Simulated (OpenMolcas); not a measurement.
**Tb⁴⁺ among point charges: CASSCF levels and susceptibility**

How does a field of 4 point charges split the states of Tb⁴⁺, and what χT follows?

The numbers are computed with OpenMolcas 26.06 (state-averaged CASSCF, spin-orbit coupling by RASSI with atomic mean-field integrals), except any that are marked as measured or tabulated.

### 1 The atom as given

```
Species                           : Tb⁴⁺ (terbium, Z = 65, 61 electrons)
Basis                             : ANO-RCC-VDZP [7s6p4d2f1g], 68 functions
Scalar Hamiltonian                : DKH2, point nucleus
Inactive shells                   : 1s 2s 2p 3s 3p 3d 4s 4p 4d 5s 5p
Active space                      : 7 electrons in 7 orbitals (4f)
Some configurations of this space : 4f7
Orbitals                          : optimised for the highest spin of each parity, averaged over all roots
```

The outer shells:

4f7
```
4f [↑ ][↑ ][↑ ][↑ ][↑ ][↑ ][↑ ]
```

The ion sits among 4 point charges of -1 e arranged as a tetrahedron (Td), 2.59 Å from the ion.

Each step is its own input file, run in one work folder so that later steps find the files of earlier ones. Labels, J, g values, rates, χT and fits are worked out afterwards by a script from the matrices that RASSI stores.

### 2 One- and two-electron integrals

Input file a.inp:

```
&GATEWAY
Coord
1

Tb 0.0 0.0 0.0
Basis=ANO-RCC-VDZP
Group=NoSym
NoMove
AngMom=0.0 0.0 0.0
AMFI
XField
4 Angstrom 0
1.495337 1.495337 1.495337 -1.000000
1.495337 -1.495337 -1.495337 -1.000000
-1.495337 1.495337 -1.495337 -1.000000
-1.495337 -1.495337 1.495337 -1.000000
&SEWARD
```

What it wrote:

```text
Basis set label: TB.ANO-RCC...7S6P4D2F1G.

      Electronic valence basis set:
      ------------------
      Associated Effective Charge  65.000000 au
      Associated Actual Charge     65.000000 au
      Nuclear Model: Point charge

      Shell  nPrim  nBasis  Cartesian Spherical Contaminant
         s      25       7        X
         p      22       6        X
         d      15       4                 X
         f      11       2                 X
         g       4       1                 X
                  Relativistic Douglas-Kroll-Hess integrals:
                    - DKH order of Hamiltonian: 2
                    - DKH order of Properties : 0
                  Atomic mean-field integrals
```

### 3 CASSCF: octets, 1 root

Input file a.inp:

```
&RASSCF
FileOrb=start.orb
Symmetry=1
Spin=8
nActEl=7 0 0
Inactive=27
Ras2=7
CIRoot=1 1 1
SDav=1
CIMx=300
Iter=120 100
PrWF=0.3
OrbListing=Nothing
MaxOrb=0
>>> COPY $Project.JobIph JOB001
```

start.orb holds the contracted functions of the basis, ordered by shell, or the orbitals of the step before.

What it wrote:

```text
Wave function specifications:
      -----------------------------

      Number of closed shell electrons          54
      Number of electrons in active shells       7
      Max number of holes in RAS1 space          0
      Max nr of electrons in RAS3 space          0
      Number of inactive orbitals               27
      Number of active orbitals                  7
      Number of secondary orbitals              34
      Spin quantum number                      3.5
      State symmetry                             1
Orbital specifications:
      -----------------------

      Symmetry species                           1
                                                 a
      Frozen orbitals                            0
      Inactive orbitals                         27
      Active orbitals                            7
      RAS1 orbitals                              0
      RAS2 orbitals                              7
      RAS3 orbitals                              0
      Secondary orbitals                        34
      Deleted orbitals                           0
      Number of basis functions                 68
      Number of CSFs                             1
      Number of root(s) required                 1
      Iter CI   SX   CI       RASSCF       Energy    max ROT     max BLB   max BLB  Level Ln srch  Step   QN
          iter iter root      energy       change     param      element    value   shift minimum  type update
 Nr of preliminary CI iterations:   1
      Total energies have been shifted. Add               -11000.00 au
        1   1    7    1  -698.71018243    0.00E+00  -1.33E-01*  27  42 1 -5.71E-01*  0.04   0.00    SX    NO
        2   1    7    1  -699.24519219   -5.35E-01* -7.21E-02   16  40 1 -2.58E-01*  0.00   0.00    SX    NO
        3   1    7    1  -699.28776264   -4.26E-02*  5.54E-02   18  42 1  1.48E-01*  0.00   0.00    SX    NO
        4   1    7    1  -699.30946490   -2.17E-02*  4.30E-02   21  50 1  1.10E-01*  0.00   0.00    SX    NO
        5   1    7    1  -699.31798280   -8.52E-03*  1.74E-02   31  56 1  8.91E-02*  0.00   0.55    LS   YES
        6   1    6    1  -699.33525408   -1.73E-02* -2.36E-03   31  56 1  9.46E-03*  0.00   1.11    QN   YES
        7   1    5    1  -699.33543081   -1.77E-04*  2.74E-04   27  42 1  5.31E-04*  0.00   0.97    QN   YES
        8   1    5    1  -699.33543119   -3.79E-07* -1.07E-04   29  35 1 -1.19E-04*  0.00   0.95    QN   YES
        9   1    4    1  -699.33543121   -2.24E-08* -2.16E-05   29  35 1  3.11E-05   0.00   0.86    QN   YES
       10   1    4    1  -699.33543122   -2.04E-09  -2.70E-06   25  44 1  5.54E-06   0.00   1.09    QN   YES
      Convergence after 10 iterations
       11   1    4    1  -699.33543122   -7.09E-11  -2.70E-06   31  48 1  8.62E-07   0.00   1.09    QN   YES
      Natural orbitals and occupation numbers for root  1
      sym 1:   1.000000   1.000000   1.000000   1.000000   1.000000   1.000000   1.000000
::    RASSCF root number  1 Total energy: -11699.33543122
```

### 4 Reference wave functions, sextets, 48 roots

Input file a.inp:

```
&RASSCF
FileOrb=start.orb
Symmetry=1
Spin=6
nActEl=7 0 0
Inactive=27
Ras2=7
CIRoot=48 48 1
SDav=48
CIMx=300
Iter=120 100
PrWF=0.3
OrbListing=Nothing
MaxOrb=0
CIOnly
>>> COPY $Project.JobIph JOB002
```

What it wrote:

```text
Wave function specifications:
      -----------------------------

      Number of closed shell electrons          54
      Number of electrons in active shells       7
      Max number of holes in RAS1 space          0
      Max nr of electrons in RAS3 space          0
      Number of inactive orbitals               27
      Number of active orbitals                  7
      Number of secondary orbitals              34
      Spin quantum number                      2.5
      State symmetry                             1
Orbital specifications:
      -----------------------

      Symmetry species                           1
                                                 a
      Frozen orbitals                            0
      Inactive orbitals                         27
      Active orbitals                            7
      RAS1 orbitals                              0
      RAS2 orbitals                              7
      RAS3 orbitals                              0
      Secondary orbitals                        34
      Deleted orbitals                           0
      Number of basis functions                 68
      Number of CSFs                            48
      Number of root(s) required                48
      Iter CI   SX   CI       RASSCF       Energy    max ROT     max BLB   max BLB  Level Ln srch  Step   QN
          iter iter root      energy       change     param      element    value   shift minimum  type update
 Nr of preliminary CI iterations:   1
        1   1    0    0-11699.04204896    0.00E+00   0.00E+00   31  56 1 -2.41E-02*  0.00   0.00    SX    NO
      Natural orbitals and occupation numbers for root  1
      sym 1:   1.000646   0.996210   0.999923   0.999958   0.999366   1.003579   1.000319
      Natural orbitals and occupation numbers for root  2
      sym 1:   1.000000   0.996777   1.003222   0.999352   1.000649   1.000650   0.999350
      Natural orbitals and occupation numbers for root  3
      sym 1:   0.999923   0.996209   1.000645   0.999366   1.003579   1.000318   0.999959
::    RASSCF root number  1 Total energy: -11699.13035083
::    RASSCF root number  2 Total energy: -11699.13035083
::    RASSCF root number  3 Total energy: -11699.13035083
::    RASSCF root number  4 Total energy: -11699.11667821
::    RASSCF root number  5 Total energy: -11699.11667821
::    RASSCF root number  6 Total energy: -11699.11667694
::    RASSCF root number  7 Total energy: -11699.11667694
::    RASSCF root number  8 Total energy: -11699.11667694
::    RASSCF root number  9 Total energy: -11699.11667321
::    RASSCF root number 10 Total energy: -11699.11665735
::    RASSCF root number 11 Total energy: -11699.11665735
::    RASSCF root number 12 Total energy: -11699.11665735
::    RASSCF root number 13 Total energy: -11699.11665305
::    RASSCF root number 14 Total energy: -11699.11665305
::    RASSCF root number 15 Total energy: -11699.11665305
::    RASSCF root number 16 Total energy: -11699.11664924
::    RASSCF root number 17 Total energy: -11699.09007507
::    RASSCF root number 18 Total energy: -11699.09007507
::    RASSCF root number 19 Total energy: -11699.09005486
::    RASSCF root number 20 Total energy: -11699.09005486
::    RASSCF root number 21 Total energy: -11699.09005486
::    RASSCF root number 22 Total energy: -11699.00544477
::    RASSCF root number 23 Total energy: -11699.00544477
::    RASSCF root number 24 Total energy: -11699.00544477
::    RASSCF root number 25 Total energy: -11699.00538827
::    RASSCF root number 26 Total energy: -11699.00538827
::    RASSCF root number 27 Total energy: -11699.00536462
::    RASSCF root number 28 Total energy: -11699.00536462
::    RASSCF root number 29 Total energy: -11699.00536462
::    RASSCF root number 30 Total energy: -11699.00532686
```

CIOnly: the orbitals of an earlier block are kept, and only the CI is solved.

### 5 RASSI: spin-orbit coupling between the states

Input file a.inp:

```
&RASSI
NrOfJobIphs=1 1
1
IphNames
JOB001
EJob
SpinOrbit
DIPRint=1.0
SOCoupling=1000.0
Subsets=2
Property=9
'ANGMOM' 1 'ANGMOM' 2 'ANGMOM' 3 'MLTPL  1' 1 'MLTPL  1' 2 'MLTPL  1' 3
'AMFI' 1 'AMFI' 2 'AMFI' 3
SOProperty=3
'ANGMOM' 1 'ANGMOM' 2 'ANGMOM' 3
```

What it wrote:

```text
SPIN-FREE ENERGIES:
  (Shifted by EMIN (a.u.) =     -11699.3354312166)

 SF State       Relative EMIN(au)   Rel lowest level(eV)    D:o, cm**(-1)      L_eff

     1             0.0000000000        0.0000000000              0.0000         0.0
     Dipole printing threshold changed to   1.00000000E+00

++ Dipole transition strengths (spin-free states):
   -----------------------------------------------
     for osc. strength at least  1.00000000E+00

  ( Max oscillator strength is only    0.0000000000000000      )
--
Eigenvalues of complex Hamiltonian:
   -----------------------------------
  (Shifted by EMIN (a.u.) =     -11699.3354312166)

 SO State       Relative EMIN(au)   Rel lowest level(eV)    D:o, cm**(-1)     J-value

     1             0.0000000000        0.0000000000              0.0000         1.4
     2             0.0000000000        0.0000000000              0.0000         2.6
     3             0.0000000000        0.0000000000              0.0000         3.2
     4             0.0000000000        0.0000000000              0.0000         3.5
     5             0.0000000000        0.0000000000              0.0000         3.5
     6             0.0000000000        0.0000000000              0.0000         3.2
     7             0.0000000000        0.0000000000              0.0000         2.6
     8             0.0000000000        0.0000000000              0.0000         1.4
Weights of the five most important spin-orbit-free states for each spin-orbit state.

 SO State  Total energy (au)           Spin-free states, spin, and weights
 -------------------------------------------------------------------------------------------------------
    1         0.000000       1 3.5  1.0000
    2         0.000000       1 3.5  1.0000
    3         0.000000       1 3.5  1.0000
    4         0.000000       1 3.5  1.0000
    5         0.000000       1 3.5  1.0000
    6         0.000000       1 3.5  1.0000
    7         0.000000       1 3.5  1.0000
    8         0.000000       1 3.5  1.0000
 -------------------------------------------------------------------------------------------------------
```

Time for these steps: 37 s (1 thread, shared host).

States without spin-orbit coupling:

| state | degeneracy | E (cm-1) |
| --- | --- | --- |
| 8A2 | 1 | 0 |

With spin-orbit coupling:

```
E (cm-1)  Degeneracy  2S+1     J  abs mJ (%)
     0.0           8     8  3.50    3/2 (25)
```

Powder χT (cm³ K/mol): 7.90 at 2 K, 7.90 at 5 K, 7.90 at 10 K, 7.90 at 20 K, 7.90 at 50 K, 7.90 at 100 K, 7.90 at 150 K, 7.90 at 200 K, 7.90 at 250 K, 7.90 at 300 K.

Orbitals of the lowest block (energies include the constant potential of the surroundings):

| shell | space | energy (hartree) | mean occupation | ⟨r²⟩ (bohr²) |
| --- | --- | --- | --- | --- |
| 1s | inactive | -1918.8778 | 2.000 | 0.000598 |
| 2s | inactive | -323.7214 | 2.000 | 0.00980 |
| 2p | inactive | -288.2806 | 6.000 | 0.00792 |
| 3s | inactive | -74.6866 | 2.000 | 0.0650 |
| 3p | inactive | -63.4628 | 6.000 | 0.0652 |
| 3d | inactive | -48.4895 | 10.000 | 0.0549 |
| 4s | inactive | -16.6539 | 2.000 | 0.330 |
| 4p | inactive | -12.8324 | 6.000 | 0.371 |
| 4d | inactive | -7.3835 | 10.000 | 0.447 |
| 4f | RAS2 |  | 7.000 | 0.715 |
| 5s | inactive | -3.0352 | 2.000 | 1.93 |
| 5p | inactive | -1.9502 | 6.000 | 2.42 |

### 6 What came out

```
                 quantity                            value
                   method                           CASSCF
   spin-free ground state  8A2, 1-fold in its orbital part
             lowest level                           8-fold
              χT at 300 K                   7.90 cm³ K/mol
effective moment at 300 K                          7.95 μB
```

**Reading.** The spin-free ground state (8A2) comes to 100 % from free-ion S terms and keeps the highest spin of the shell. The sextets rest on orbitals optimised for another spin in at least one step, which raises them against the optimised states. Not all states of the active space went into the spin-orbit step. Terms of lower spin are left out of the spin-orbit mixing, so the small splitting that they give the half-filled shell's ground term is missing or unsound. High states of lower spin are left out of the spin-orbit mixing, and CASSCF puts spin-flip levels too high. Point charges carry no covalency, so the field is a model and not that of real ligands.

The OpenMolcas run behind this took 37 s on one thread (processor not recorded).
